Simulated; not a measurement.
# C₁₂H₁₂O₂Zr: one molecule under many settings, part 2 of 2

Gaussian basis; the settings change from run to run.

### 7 r2SCAN50/def2-SVPD

Set apart from the defaults: multiplicity 3, restricted open-shell orbitals, coordinates scaled by 0.96, D3(BJ) with three-body dispersion.

File in.yaml:

```yaml
crystal:
  periodic: [false, false, false]
  atoms:
    - {symbol: O, position_ang: [-0.680159, -2.267599, 1.965491]}
    - {symbol: Zr, position_ang: [-0.662399, -1.539745, 0.271077]}
    - {symbol: O, position_ang: [-1.376250, -2.511143, -1.125097]}
    - {symbol: C, position_ang: [-1.699600, 0.325046, 0.327053]}
    - {symbol: C, position_ang: [-2.600103, 0.720961, -0.589529]}
    - {symbol: C, position_ang: [-3.156998, 1.930206, -0.543727]}
    - {symbol: C, position_ang: [-2.822741, 2.779100, 0.427109]}
    - {symbol: C, position_ang: [-1.933177, 2.415335, 1.349127]}
    - {symbol: C, position_ang: [-1.383637, 1.202930, 1.295575]}
    - {symbol: C, position_ang: [1.371687, -1.088485, -0.192573]}
    - {symbol: C, position_ang: [1.652405, -0.582661, -1.406598]}
    - {symbol: C, position_ang: [2.885551, -0.204983, -1.740538]}
    - {symbol: C, position_ang: [3.876297, -0.329294, -0.859244]}
    - {symbol: C, position_ang: [3.629115, -0.828770, 0.350826]}
    - {symbol: C, position_ang: [2.392127, -1.201443, 0.675565]}
    - {symbol: H, position_ang: [-0.893092, -2.794956, 2.681831]}
    - {symbol: H, position_ang: [-1.691932, -3.214313, -1.617624]}
    - {symbol: H, position_ang: [-2.876481, 0.072844, -1.359143]}
    - {symbol: H, position_ang: [-3.852313, 2.213669, -1.265546]}
    - {symbol: H, position_ang: [-3.256093, 3.724989, 0.465174]}
    - {symbol: H, position_ang: [-1.669818, 3.076954, 2.109018]}
    - {symbol: H, position_ang: [-0.689770, 0.943766, 2.032721]}
    - {symbol: H, position_ang: [0.894752, -0.475140, -2.118205]}
    - {symbol: H, position_ang: [3.075811, 0.185300, -2.687108]}
    - {symbol: H, position_ang: [4.842056, -0.036860, -1.115655]}
    - {symbol: H, position_ang: [4.403069, -0.926223, 1.040989]}
    - {symbol: H, position_ang: [2.221692, -1.589486, 1.629042]}
basis:
  gaussian: {orbitals: def2-SVPD}
magnetization: {spin_polarized: false, initial_magnetization: 2}
hamiltonian: {xc: {name: r2SCAN50}, dispersion: d3bjatm}
```

Command:

```
$ dft run in.yaml --threads 10 --pin off --events-out ev --progress --plain --max-ram 110592MiB --backend cuda --devices 0, --max-vram 75GiB
```

Standard output, shortened:

```text
Functional definition: r2SCAN50
  name "r2SCAN50"
  cite "Bursch, Neugebauer, Ehlert & Grimme, J. Chem. Phys. 156, 134105 (2022) doi:10.1063/5.0086040"
  cite "Furness, Kaplan, Ning, Perdew & Sun, J. Phys. Chem. Lett. 11, 8208 (2020) doi:10.1021/acs.jpclett.0c02405"
  cite "Furness, Kaplan, Ning, Perdew & Sun, J. Phys. Chem. Lett. 11, 9248 (2020) doi:10.1021/acs.jpclett.0c03077"
  parent r2scan
[...]
3941 factors; their error is unknown
[...]
mean field -17985.00604571 eV, -660.9367815048 hartree, gradient 2.3e-5 eV, S^2 2.000000; 9 other end points of the search recorded, 0 dependent functions left out
reference -17985.00606527 eV, -660.9367822237 hartree; 57, 55 occupied and 359, 361 virtual orbitals, 3941 factors
Total energy: -17985.38069673 eV, -660.9505496758 hartree
```

Run time: 12 s. Hardware: 1 × H100 with 10 threads of AMD EPYC 7R13, shared host.

### 8 PBE/STO-3G

This run has atoms shaken by 0.15 Å, D3(BJ) with three-body dispersion, high accuracy.

File in.yaml:

```yaml
crystal:
  periodic: [false, false, false]
  atoms:
    - {symbol: O, position_ang: [-0.562930, -2.595074, 2.139233]}
    - {symbol: Zr, position_ang: [-0.815157, -1.404418, 0.507273]}
    - {symbol: O, position_ang: [-1.205764, -2.663949, -1.106503]}
    - {symbol: C, position_ang: [-1.776511, 0.480602, 0.295797]}
    - {symbol: C, position_ang: [-2.538503, 0.732551, -0.390551]}
    - {symbol: C, position_ang: [-3.651023, 1.955172, -0.331854]}
    - {symbol: C, position_ang: [-2.918576, 2.890374, 0.402017]}
    - {symbol: C, position_ang: [-1.893788, 2.597007, 1.603434]}
    - {symbol: C, position_ang: [-1.490483, 1.045538, 1.167192]}
    - {symbol: C, position_ang: [1.761044, -1.222505, -0.278606]}
    - {symbol: C, position_ang: [1.620054, -0.723705, -1.205763]}
    - {symbol: C, position_ang: [3.023881, -0.290794, -1.745933]}
    - {symbol: C, position_ang: [4.071759, -0.327813, -0.785495]}
    - {symbol: C, position_ang: [3.912003, -0.951907, 0.249409]}
    - {symbol: C, position_ang: [2.299257, -1.021209, 0.929197]}
    - {symbol: H, position_ang: [-0.961719, -2.638661, 2.888383]}
    - {symbol: H, position_ang: [-1.683484, -3.499632, -1.751713]}
    - {symbol: H, position_ang: [-2.941398, 0.091830, -1.411180]}
    - {symbol: H, position_ang: [-4.106529, 2.194363, -1.409694]}
    - {symbol: H, position_ang: [-3.726712, 3.865462, 0.470501]}
    - {symbol: H, position_ang: [-1.905387, 3.122059, 2.264742]}
    - {symbol: H, position_ang: [-0.665179, 0.941371, 2.197521]}
    - {symbol: H, position_ang: [0.696769, -0.658245, -2.014433]}
    - {symbol: H, position_ang: [2.963831, 0.403846, -2.657115]}
    - {symbol: H, position_ang: [5.179123, -0.065194, -1.174226]}
    - {symbol: H, position_ang: [4.465310, -1.084455, 0.892938]}
    - {symbol: H, position_ang: [2.131262, -1.773490, 1.869847]}
basis:
  gaussian: {orbitals: STO-3G}
hamiltonian: {xc: {name: PBE}, dispersion: d3bjatm}
accuracy: high
output: {forces: true}
```

Command:

```
$ dft run in.yaml --threads 10 --pin off --events-out ev --progress --plain --max-ram 110592MiB --backend cpu
```

Standard output, shortened:

```text
Functional definition: PBE
  name "PBE"
  cite "Perdew, Burke & Ernzerhof, Phys. Rev. Lett. 77, 3865 (1996) doi:10.1103/PhysRevLett.77.3865"
  parent pbe
[...]
2599 factors; integrals over basis functions are off by at most 4.9e-8 eV
[...]
mean field -111828.57535164 eV, -4109.6243440418 hartree, gradient 6.8e-8 eV, S^2 0.000000; 2 other end points of the search recorded, 0 dependent functions left out
[...]
reference -111828.57535640 eV, -4109.6243442169 hartree; 70, 70 occupied and 39, 39 virtual orbitals, 2599 factors
Total energy: -111829.44213600 eV, -4109.6561977795 hartree
Atom 0 at    -0.562930    -2.595074     2.139233 Å, force     6.110599     2.755912   -15.399877 eV/Å
Atom 1 at    -0.815157    -1.404418     0.507273 Å, force     3.428432    -7.463233    -1.975450 eV/Å
Atom 2 at    -1.205764    -2.663949    -1.106503 Å, force    -1.006395     0.514207     1.385037 eV/Å
[...]
Atom 17 at    -2.941398     0.091830    -1.411180 Å, force     1.647015     1.330030     2.849357 eV/Å
Atom 18 at    -4.106529     2.194363    -1.409694 Å, force     0.191544    -0.474224     2.853977 eV/Å
Atom 19 at    -3.726712     3.865462     0.470501 Å, force     3.453775    -1.595875     0.201800 eV/Å
Atom 20 at    -1.905387     3.122059     2.264742 Å, force     0.828934    13.150305    17.315636 eV/Å
Atom 21 at    -0.665179     0.941371     2.197521 Å, force    -1.757160    -1.771304    -3.430333 eV/Å
Atom 22 at     0.696769    -0.658245    -2.014433 Å, force     2.381053    -0.132815     1.611788 eV/Å
Atom 23 at     2.963831     0.403846    -2.657115 Å, force     0.905978    -0.934978     0.811739 eV/Å
Atom 24 at     5.179123    -0.065194    -1.174226 Å, force    -2.425030    -0.331201     0.830273 eV/Å
Atom 25 at     4.465310    -1.084455     0.892938 Å, force    13.161660    -3.150122    14.062456 eV/Å
Atom 26 at     2.131262    -1.773490     1.869847 Å, force     0.614561     2.122791    -2.046069 eV/Å
Dipole moment:    -0.268030    -0.462261     0.173644 e Å
```

Wall time 4.8 s (10 threads of AMD EPYC 7R13, shared host).

Largest force 55.040 eV/Å, dipole 2.70 D.

### 9 PBE-QIDH/STO-3G

Set apart from the defaults: a point charge of 2.00 e beside it.

File in.yaml:

```yaml
crystal:
  periodic: [false, false, false]
  atoms:
    - {symbol: O, position_ang: [-0.708499, -2.362083, 2.047387]}
    - {symbol: Zr, position_ang: [-0.689999, -1.603901, 0.282371]}
    - {symbol: O, position_ang: [-1.433594, -2.615774, -1.171976]}
    - {symbol: C, position_ang: [-1.770417, 0.338590, 0.340681]}
    - {symbol: C, position_ang: [-2.708440, 0.751001, -0.614093]}
    - {symbol: C, position_ang: [-3.288539, 2.010631, -0.566382]}
    - {symbol: C, position_ang: [-2.940355, 2.894896, 0.444906]}
    - {symbol: C, position_ang: [-2.013726, 2.515974, 1.405341]}
    - {symbol: C, position_ang: [-1.441289, 1.253052, 1.349557]}
    - {symbol: C, position_ang: [1.428841, -1.133838, -0.200597]}
    - {symbol: C, position_ang: [1.721256, -0.606938, -1.465207]}
    - {symbol: C, position_ang: [3.005783, -0.213524, -1.813061]}
    - {symbol: C, position_ang: [4.037809, -0.343014, -0.895046]}
    - {symbol: C, position_ang: [3.780328, -0.863302, 0.365444]}
    - {symbol: C, position_ang: [2.491799, -1.251503, 0.703713]}
    - {symbol: H, position_ang: [-0.930304, -2.911413, 2.793574]}
    - {symbol: H, position_ang: [-1.762429, -3.348242, -1.685025]}
    - {symbol: H, position_ang: [-2.996334, 0.075879, -1.415774]}
    - {symbol: H, position_ang: [-4.012826, 2.305905, -1.318277]}
    - {symbol: H, position_ang: [-3.391764, 3.880197, 0.484556]}
    - {symbol: H, position_ang: [-1.739394, 3.205160, 2.196894]}
    - {symbol: H, position_ang: [-0.718510, 0.983089, 2.117417]}
    - {symbol: H, position_ang: [0.932033, -0.494938, -2.206463]}
    - {symbol: H, position_ang: [3.203970, 0.193021, -2.799071]}
    - {symbol: H, position_ang: [5.043808, -0.038395, -1.162141]}
    - {symbol: H, position_ang: [4.586530, -0.964815, 1.084364]}
    - {symbol: H, position_ang: [2.314262, -1.655714, 1.696918]}
basis:
  gaussian: {orbitals: STO-3G, point_charges: [{charge: 2.00, position_ang: [7.638, -0.699, 0.153]}]}
hamiltonian: {xc: {name: PBE-QIDH}}
output: {forces: true}
```

Launched as before.

Standard output, shortened:

```text
Functional definition: PBE-QIDH
  name "PBE-QIDH"
  cite "Brémond, Sancho-García, Pérez-Jiménez & Adamo, J. Chem. Phys. 141, 031101 (2014) doi:10.1063/1.4890314"
  cite "Perdew, Burke & Ernzerhof, Phys. Rev. Lett. 77, 3865 (1996) doi:10.1103/PhysRevLett.77.3865"
[...]
1498 factors; integrals over basis functions are off by at most 7.4e-5 eV
[...]
mean field -111842.94624515 eV, -4110.1524646376 hartree, gradient 6.6e-6 eV, S^2 0.000000; 0 other end points of the search recorded, 0 dependent functions left out; unrestricted orbitals would lower it
28 core orbitals not correlated: weight in the atoms' cores, before any rotation towards them, 0.999 or more for the frozen orbitals, at most 0.000 for the correlated occupied ones
reference -111842.94625954 eV, -4110.1524651663 hartree; 42, 42 occupied and 39, 39 virtual orbitals, 1498 factors
[...]
Atom 17 at    -2.996334     0.075879    -1.415774 Å, force    -0.113214    -0.164513    -0.240029 eV/Å
Atom 18 at    -4.012826     2.305905    -1.318277 Å, force    -0.235549     0.103572    -0.227243 eV/Å
Atom 19 at    -3.391764     3.880197     0.484556 Å, force    -0.160285     0.330000     0.015258 eV/Å
Atom 20 at    -1.739394     3.205160     2.196894 Å, force     0.064253     0.228914     0.246245 eV/Å
Atom 21 at    -0.718510     0.983089     2.117417 Å, force     0.168290    -0.071850     0.206559 eV/Å
Atom 22 at     0.932033    -0.494938    -2.206463 Å, force    -0.182154     0.048577    -0.207025 eV/Å
Atom 23 at     3.203970     0.193021    -2.799071 Å, force     0.092115     0.148858    -0.332060 eV/Å
Atom 24 at     5.043808    -0.038395    -1.162141 Å, force     0.407631     0.182751    -0.196524 eV/Å
Atom 25 at     4.586530    -0.964815     1.084364 Å, force     0.272327    -0.048869     0.350054 eV/Å
Atom 26 at     2.314262    -1.655714     1.696918 Å, force    -0.004614    -0.103715     0.305644 eV/Å
Dipole moment:    -1.285384    -0.769936     0.072145 e Å
```

Run time: 5.5 s. Hardware: 10 threads of AMD EPYC 7R13, shared host.

Largest force 5.697 eV/Å, dipole 7.21 D.

### 10 wB97X/cc-pVTZ-DK

in.yaml: that of step 9 with these lines changed.

```diff
@@ -31,4 +31,3 @@
 basis:
-  gaussian: {orbitals: STO-3G, point_charges: [{charge: 2.00, position_ang: [7.638, -0.699, 0.153]}]}
-hamiltonian: {xc: {name: PBE-QIDH}}
-output: {forces: true}
+  gaussian: {orbitals: cc-pVTZ-DK}
+hamiltonian: {xc: {name: wB97X}}
```

Command:

```
$ dft run in.yaml --threads 10 --pin off --events-out ev --progress --plain --max-ram 110592MiB --backend cuda --devices 0, --max-vram 75GiB
```

Standard output, shortened:

```text
Functional definition: wB97X
  name "wB97X"
  cite "Chai & Head-Gordon, J. Chem. Phys. 128, 084106 (2008) doi:10.1063/1.2834918"
  cite "Becke, J. Chem. Phys. 107, 8554 (1997) doi:10.1063/1.475007"
[...]
  # The coefficients of nought are those of the uniform gas.
[...]
      + exact_x_lr(omega)
[...]
      + integral(e_c_pw_opposite_spin*poly(b97_u_opposite, 1, cos1, cos2, cos3, cos4))
3653 factors; their error is unknown
870 factors; integrals over basis functions are off by at most 7.4e-6 eV
[...]
mean field -114664.84789927 eV, -4213.8554376729 hartree, gradient 4.8e-5 eV, S^2 0.000000; 0 other end points of the search recorded, 0 dependent functions left out
reference -114664.84782487 eV, -4213.8554349385 hartree; 70, 70 occupied and 595, 595 virtual orbitals, 3653 factors
Total energy: -114664.84782487 eV, -4213.8554349385 hartree
Relativity: scalar
```

It took 5.5 s on 1 × H100 with 10 threads of AMD EPYC 7R13, shared host.

### 11 The runs in one table

```
               level  charge  multiplicity               geometry  functions  energy (eV)   time
  wB97X-V/def2-TZVPD       0             1  relaxed, point charge        672   -18018.093   17 s
wB97M-V/x2c-TZVPPall      -1             2                 shaken        681  -114640.984   12 s
LC-wPBE/ANO-RCC-VTZP       0             1                relaxed        656  -114645.792   18 s
  PBE-QIDH/def2-SVPD       0             1                 shaken        416   -17951.600   18 s
    B3LYP/def2-TZVPP       0             1                relaxed        658   -18024.902  3.2 s
  r2SCAN50/def2-SVPD       0             3                 scaled        416   -17985.381   12 s
          PBE/STO-3G       0             1                 shaken        109  -111829.442  4.8 s
     PBE-QIDH/STO-3G       0             1  relaxed, point charge        109  -111852.517  5.5 s
    wB97X/cc-pVTZ-DK       0             1                relaxed        665  -114664.848  5.5 s
```

### 12 Summary of results

The summary covers parts 1 to 2.

| quantity | value |
| --- | --- |
| runs | 9 |
| quickest | B3LYP/def2-TZVPP, 3.2 s |
| slowest | LC-wPBE/ANO-RCC-VTZP, 18 s |
| spread of total energies, same state and geometry | 96639.9 eV |
| dipole, same state and geometry | 2.03 to 2.17 D |

What this shows: Run time spans a factor of 6, from B3LYP/def2-TZVPP to LC-wPBE/ANO-RCC-VTZP. The jobs differ in tasks and options as well as level. The totals spread over 96640 eV; they can't be compared across methods or bases. Some of these runs are scalar-relativistic and others not, which shifts the totals of all-electron atoms past neon by eV; core potentials, where a basis has them, take the core out of the total altogether. At the PBE0-D4/def2-TZVP geometry and in the same state, runs without warnings or point charges leave forces up to 0.31 eV/Å (B3LYP/def2-TZVPP), against 95.2 eV/Å where the atoms were moved.
